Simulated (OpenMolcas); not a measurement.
# Rh⁵⁺ among point charges: CASSCF and CASPT2 levels and susceptibility, part 2 of 2

How does a field of 2 point charges split the states of Rh⁵⁺, and what χT follows?

OpenMolcas 26.06; ANO-RCC-VDZP, DKH2, active space 4 electrons in 5 orbitals (4d), orbitals: per spin and parity. Surroundings: 2 point charges of -2 e arranged as a linear pair (D∞h), 2.1 Å from the ion.

**7. CASPT2: IPEA 0.25, imaginary shift 0.1 (closed shells correlated: 4s 4p)**

a.inp reads:

```
>>> COPY JOB001 $Project.JobIph
&CASPT2
Multistate=5 1 2 3 4 5
NoMult
Frozen=8 6
IPEA=0.25
Imaginary=0.1
MaxIter=60
WThr=0.0 0.3 0.05
PrWF=0.5
NoMix
>>> COPY JOB002 $Project.JobIph
&CASPT2
Multistate=45 1 2 3 4 5 6 7 8 9 10 11 12 13 14 15 16 17 18 19 20 21 22
23 24 25 26 27 28 29 30 31 32 33 34 35 36 37 38 39 40 41 42 43 44 45
NoMult
Frozen=8 6
IPEA=0.25
Imaginary=0.1
MaxIter=60
WThr=0.0 0.3 0.05
PrWF=0.5
NoMix
>>> COPY JOB003 $Project.JobIph
&CASPT2
Multistate=50 1 2 3 4 5 6 7 8 9 10 11 12 13 14 15 16 17 18 19 20 21 22
23 24 25 26 27 28 29 30 31 32 33 34 35 36 37 38 39 40 41 42 43 44 45 46
47 48 49 50
NoMult
Frozen=8 6
IPEA=0.25
Imaginary=0.1
MaxIter=60
WThr=0.0 0.3 0.05
PrWF=0.5
NoMix
```

On the command line:

```sh
> OMP_NUM_THREADS=1 MOLCAS_MEM=1689 MOLCAS_PROJECT=a pymolcas a.inp > a.log
```

Output:

```text
Orbital specifications:
      -----------------------

      Symmetry species                           1   2
                                                ag  au
      Frozen orbitals                            8   6
      Inactive orbitals                          1   3
      Active orbitals                            5   0
      Secondary orbitals                         7  13
      Deleted orbitals                           0   0
      Number of basis functions                 21  22
Type of calculation                        SS-CASPT2
      Fock operator                              state-specific
      IPEA shift                                 0.25
      Real shift                                 0.00
      Imaginary shift                            0.10
      The input orbitals will be transformed to quasi-canonical
Reference energy:       -4779.7149992053
      E2 (Non-variational):      -0.2116582349
      Shift correction:          -0.0000787364
      E2 (Variational):          -0.2117369713
      Total energy:           -4779.9267361766
      Residual norm:              0.0000000333
      Reference weight:           0.96178
      Contributions to the CASPT2 correlation energy
      Active & Virtual Only:         -0.0287026929
      One Inactive Excited:          -0.1061037362
      Two Inactive Excited:          -0.0768518058
Reference energy:       -4779.6919602702
      E2 (Non-variational):      -0.2118917993
      Shift correction:          -0.0000791666
      E2 (Variational):          -0.2119709659
      Total energy:           -4779.9039312361
      Residual norm:              0.0000000469
      Reference weight:           0.96169
      Contributions to the CASPT2 correlation energy
      Active & Virtual Only:         -0.0286210733
      One Inactive Excited:          -0.1062956012
      Two Inactive Excited:          -0.0769751248
::    CASPT2 Root  1     Total energy:  -4779.92673618
::    CASPT2 Root  2     Total energy:  -4779.90393124
::    CASPT2 Root  3     Total energy:  -4779.90393124
::    CASPT2 Root  4     Total energy:  -4779.86285282
::    CASPT2 Root  5     Total energy:  -4779.86281207
Orbital specifications:
      -----------------------

      Symmetry species                           1   2
                                                ag  au
      Frozen orbitals                            8   6
      Inactive orbitals                          1   3
      Active orbitals                            5   0
      Secondary orbitals                         7  13
      Deleted orbitals                           0   0
      Number of basis functions                 21  22
Type of calculation                        SS-CASPT2
      Fock operator                              state-specific
      IPEA shift                                 0.25
      Real shift                                 0.00
      Imaginary shift                            0.10
      The input orbitals will be transformed to quasi-canonical
Reference energy:       -4779.6125347949
      E2 (Non-variational):      -0.2174175410
      Shift correction:          -0.0000841308
      E2 (Variational):          -0.2175016718
      Total energy:           -4779.8300364668
      Residual norm:              0.0000008392
      Reference weight:           0.96024
      Contributions to the CASPT2 correlation energy
      Active & Virtual Only:         -0.0278325047
      One Inactive Excited:          -0.1148683268
      Two Inactive Excited:          -0.0747167095
Reference energy:       -4779.6125347949
      E2 (Non-variational):      -0.2174221231
      Shift correction:          -0.0000841401
      E2 (Variational):          -0.2175062632
      Total energy:           -4779.8300410581
      Residual norm:              0.0000008395
      Reference weight:           0.96023
      Contributions to the CASPT2 correlation energy
      Active & Virtual Only:         -0.0278363493
      One Inactive Excited:          -0.1148691372
      Two Inactive Excited:          -0.0747166365
::    CASPT2 Root  1     Total energy:  -4779.83003647
::    CASPT2 Root  2     Total energy:  -4779.83004106
::    CASPT2 Root  3     Total energy:  -4779.82759306
::    CASPT2 Root  4     Total energy:  -4779.82759349
::    CASPT2 Root  5     Total energy:  -4779.81792771
::    CASPT2 Root  6     Total energy:  -4779.81792169
::    CASPT2 Root  7     Total energy:  -4779.82221980
::    CASPT2 Root  8     Total energy:  -4779.82221979
::    CASPT2 Root  9     Total energy:  -4779.81210047
::    CASPT2 Root 10     Total energy:  -4779.81210042
::    CASPT2 Root 11     Total energy:  -4779.81801321
::    CASPT2 Root 12     Total energy:  -4779.81687233
::    CASPT2 Root 13     Total energy:  -4779.81687272
::    CASPT2 Root 14     Total energy:  -4779.80358450
::    CASPT2 Root 15     Total energy:  -4779.80358450
::    CASPT2 Root 16     Total energy:  -4779.80654992
::    CASPT2 Root 17     Total energy:  -4779.79314929
::    CASPT2 Root 18     Total energy:  -4779.79694489
::    CASPT2 Root 19     Total energy:  -4779.79694489
::    CASPT2 Root 20     Total energy:  -4779.79621858
::    CASPT2 Root 21     Total energy:  -4779.79621861
::    CASPT2 Root 22     Total energy:  -4779.77707308
::    CASPT2 Root 23     Total energy:  -4779.77707308
::    CASPT2 Root 24     Total energy:  -4779.77440178
::    CASPT2 Root 25     Total energy:  -4779.75929526
::    CASPT2 Root 26     Total energy:  -4779.75935524
::    CASPT2 Root 27     Total energy:  -4779.76130972
::    CASPT2 Root 28     Total energy:  -4779.76130869
::    CASPT2 Root 29     Total energy:  -4779.75753460
::    CASPT2 Root 30     Total energy:  -4779.75753800
Orbital specifications:
      -----------------------

      Symmetry species                           1   2
                                                ag  au
      Frozen orbitals                            8   6
      Inactive orbitals                          1   3
      Active orbitals                            5   0
      Secondary orbitals                         7  13
      Deleted orbitals                           0   0
      Number of basis functions                 21  22
Type of calculation                        SS-CASPT2
      Fock operator                              state-specific
      IPEA shift                                 0.25
      Real shift                                 0.00
      Imaginary shift                            0.10
      The input orbitals will be transformed to quasi-canonical
Reference energy:       -4779.5702559321
      E2 (Non-variational):      -0.2170331441
      Shift correction:          -0.0000838815
      E2 (Variational):          -0.2171170256
      Total energy:           -4779.7873729577
      Residual norm:              0.0000005282
      Reference weight:           0.96021
      Contributions to the CASPT2 correlation energy
      Active & Virtual Only:         -0.0235249188
      One Inactive Excited:          -0.1236686484
      Two Inactive Excited:          -0.0698395769
Reference energy:       -4779.5702559321
      E2 (Non-variational):      -0.2170331441
      Shift correction:          -0.0000838815
      E2 (Variational):          -0.2171170256
      Total energy:           -4779.7873729577
      Residual norm:              0.0000005282
      Reference weight:           0.96021
      Contributions to the CASPT2 correlation energy
      Active & Virtual Only:         -0.0235249188
      One Inactive Excited:          -0.1236686484
      Two Inactive Excited:          -0.0698395769
::    CASPT2 Root  1     Total energy:  -4779.78737296
::    CASPT2 Root  2     Total energy:  -4779.78737296
::    CASPT2 Root  3     Total energy:  -4779.78235473
::    CASPT2 Root  4     Total energy:  -4779.77899243
::    CASPT2 Root  5     Total energy:  -4779.77899243
::    CASPT2 Root  6     Total energy:  -4779.77192939
::    CASPT2 Root  7     Total energy:  -4779.77197403
::    CASPT2 Root  8     Total energy:  -4779.76482538
::    CASPT2 Root  9     Total energy:  -4779.76482531
::    CASPT2 Root 10     Total energy:  -4779.76968595
::    CASPT2 Root 11     Total energy:  -4779.76967859
::    CASPT2 Root 12     Total energy:  -4779.75637143
::    CASPT2 Root 13     Total energy:  -4779.75637136
::    CASPT2 Root 14     Total energy:  -4779.75528180
::    CASPT2 Root 15     Total energy:  -4779.75528139
::    CASPT2 Root 16     Total energy:  -4779.76177928
::    CASPT2 Root 17     Total energy:  -4779.75243439
::    CASPT2 Root 18     Total energy:  -4779.75240386
::    CASPT2 Root 19     Total energy:  -4779.75115829
::    CASPT2 Root 20     Total energy:  -4779.75114163
::    CASPT2 Root 21     Total energy:  -4779.74343428
::    CASPT2 Root 22     Total energy:  -4779.74343428
::    CASPT2 Root 23     Total energy:  -4779.73549635
::    CASPT2 Root 24     Total energy:  -4779.73653842
::    CASPT2 Root 25     Total energy:  -4779.73654226
::    CASPT2 Root 26     Total energy:  -4779.73235055
::    CASPT2 Root 27     Total energy:  -4779.73233879
::    CASPT2 Root 28     Total energy:  -4779.71733246
::    CASPT2 Root 29     Total energy:  -4779.71733247
::    CASPT2 Root 30     Total energy:  -4779.69183184
```

This run took 3.6 s in all on 1 thread, shared host.

SS-CASPT2: lowest energy less the reference's lowest, -0.2117 hartree; reference weights 0.951 to 0.962.

Spin-free states, with their symmetry labels:

```tsv
state	degeneracy	E (cm-1)	free-ion L (%)
5Sigma	1	0	D (100)
5Pi	2	5005	D (100)
5Delta	2	14025	D (100)
3Phi	2	21223	H (63)
3Gamma	2	21759	H (75)
3Pi	2	22939	G (37)
3Sigma	1	23862	F (53)
3Delta	2	23881	H (51)
3Delta	2	24112	F (63)
3H	2	25160	H (100)
3Sigma	1	26378	G (78)
3Pi	2	27029	H (49)
3Pi	2	28486	P (71)
3Phi	2	28645	F (83)
3Sigma	1	29319	H (93)
1I	2	30587	I (100)
1Sigma	1	31688	G (64)
1Pi	2	32426	G (64)
3Pi	2	32847	F (38)
3Sigma	1	33434	P (54)
1Delta	2	33971	G (68)
1Phi	2	34469	G (51)
1H	2	35535	I (100)
1Sigma	1	36204	S (42)
```

With spin-orbit coupling:

```csv
E (cm-1),Degeneracy,2S+1,g
0,1,5,
190,2,5,0.00 0.00 3.98
710,2,5,0.00 0.00 7.91
5230,2,5,0.00 0.00 5.59
5330,1,5,
5830,1,5,
6010,2,5,0.00 0.00 2.37
6290,2,5,0.00 0.00 6.02
6570,2,5,0.00 0.00 9.94
12980,1,5,
13020,1,5,
14110,2,5,0.00 0.00 0.06
14980,2,5,0.00 0.00 4.02
15680,2,5,0.00 0.00 7.96
16240,2,5,0.00 0.00 11.89
19990,2,3,0.00 0.00 5.93
20750,2,3,0.00 0.00 4.68
20790,2,3,0.00 0.00 8.96
21920,1,3,
22280,2,3,0.00 0.00 2.44
22360,2,3,0.00 0.00 3.36
22460,2,3,0.00 0.00 11.80
22770,2,3,0.00 0.00 8.68
22960,2,3,0.00 0.00 5.18
```

Powder χT (cm³ K/mol): 0.02 at 2 K, 0.06 at 5 K, 0.12 at 10 K, 0.24 at 20 K, 0.61 at 50 K, 1.10 at 100 K, 1.36 at 150 K, 1.51 at 200 K, 1.61 at 250 K, 1.68 at 300 K.

**8. The methods side by side**

A. CASSCF
B. SS-CASPT2, IPEA 0.25, imaginary shift 0.1 (closed shells correlated: 4s 4p)

```tsv
method	ground state	first state of that spin (cm-1)	first gap with spin-orbit (cm-1)	χT at 300 K
A	5Sigma	5Pi 5056	182.1	1.71
B	5Sigma	5Pi 5005	195.0	1.68
```

**9. What came out**

This closing draws on all 2 parts.

| quantity | value |
| --- | --- |
| method | SS-CASPT2, IPEA 0.25, imaginary shift 0.1 (closed shells correlated: 4s 4p) |
| spin-free ground state | 5Sigma, 1-fold in its orbital part |
| first state of the same spin within the active space | 5Pi at 5010 cm⁻¹ |
| lowest level | 1-fold |
| next level | 195.0 cm⁻¹ |
| χT at 300 K | 1.68 cm³ K/mol |
| effective moment at 300 K | 3.67 μB |

Cost by method:

```tsv
method	time of its own steps	time with the reference
A. CASSCF	16 s	16 s
B. SS-CASPT2, IPEA 0.25, imaginary shift 0.1, +4s 4p	3.6 s	20 s
```

Times are of one thread on a shared host.

The spin-free ground state (5Sigma) comes to 100 % from free-ion D terms and keeps the highest spin of the shell. χT at 300 K is 1.68, against 3.01 cm³ K/mol for the spin alone, so spin-orbit coupling lowers it. An active space of the d shell alone favours high spin; real ions in strong fields can be low spin. CASPT2 does not keep the components of a term degenerate, and the means are used. The field of point charges can differ much from that of real complexes. With metal d orbitals alone active, the gaps between spin states are rough; where two lie within a few thousand cm-1, their order is open. This is an electrostatic model: the charges have no orbitals.
